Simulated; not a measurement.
# Al2O3: the cost of one run

Method: DFT PBEsol, scalar-relativistic, plane waves, PAW.

16 further runs of the same task are left out: 16 set aside as unsound or not needed.

## 1. Starting point

It takes space group R3m (No. 160, trigonal). The conventional cell has a = 3.016 Å, b = 3.016 Å, c = 17.324 Å, α = 90.00°, β = 90.00°, γ = 120.00°. Around Al (site symmetry 3m) lie 6 O at 1.97 to 1.99 Å. Al (site symmetry 3m) is surrounded by 5 O at 1.74 to 1.96 Å. O (site symmetry 3m) has 3 Al at 1.74 Å as nearest neighbours. O (site symmetry 3m) has 4 Al at 1.93 to 1.99 Å as nearest neighbours. O (site symmetry 3m) has 4 Al at 1.96 to 1.97 Å as nearest neighbours.

Structure file:

```
Al O
1.0
     1.50789    0.87058    5.77454
    -1.50789    0.87058    5.77454
     0.00000   -1.74116    5.77454
Al O
2 3
Direct
  0.80707 0.80707 0.80707
  0.30672 0.30672 0.30672
  0.97179 0.97179 0.97179
  0.41788 0.41788 0.41788
  0.19354 0.19354 0.19354
```

It goes back to an entry of the Materials Project, which need not be the stable form.

This cell was relaxed beforehand with the same method: volume 9.10 Å³/atom, gap on the mesh 4.07 eV.

## 2. The scan

The energy is mapped over the lattice constants a and c of the conventional cell.

The axes are (1) lattice constant a (and b): 7 values from 2.805 to 3.227 Å; (2) lattice constant c: 7 values from 15.94 to 18.71 Å.

Nothing else is relaxed (fractional coordinates fixed). Energies count from the relaxed crystal. Points are written as (first, second).

## 3. The run at (2.875 Å, 15.94 Å)

The input, input.yaml:

```yaml
crystal:
  lattice:
    - [1.4375, 0.829941012, 5.3125666667]
    - [-1.4375, 0.829941012, 5.3125666667]
    - [0.0, -1.6598820239, 5.3125666667]
  atoms:
    - { symbol: Al, position: [0.8070651802, 0.8070651802, 0.8070651802] }
    - { symbol: Al, position: [0.3067248796, 0.3067248796, 0.3067248796] }
    - { symbol: O, position: [0.9717880947, 0.9717880947, 0.9717880947] }
    - { symbol: O, position: [0.4178820208, 0.4178820208, 0.4178820208] }
    - { symbol: O, position: [0.1935388047, 0.1935388047, 0.1935388047] }
basis:
  ecutwfc: 520.0
kpoints:
  mp_grid: { grid: [9, 9, 9] }
hamiltonian:
  xc: pbesol
scf:
  occupations: { method: gaussian, width: 0.05 }
output:
  forces: true
  stress: true
  eigenvalues: true
```

On the command line:

```console
$ dft run input.yaml --threads 1 --pin off --max-ram 2048MiB --backend cpu --events-out ev --progress --plain --runs-dir out
```

Q: Estimate wall time and peak memory on 1 thread of Intel Xeon 6975P-C (Granite Rapids), shared host.

About 4.3 s, with a peak of 0.39 GiB.
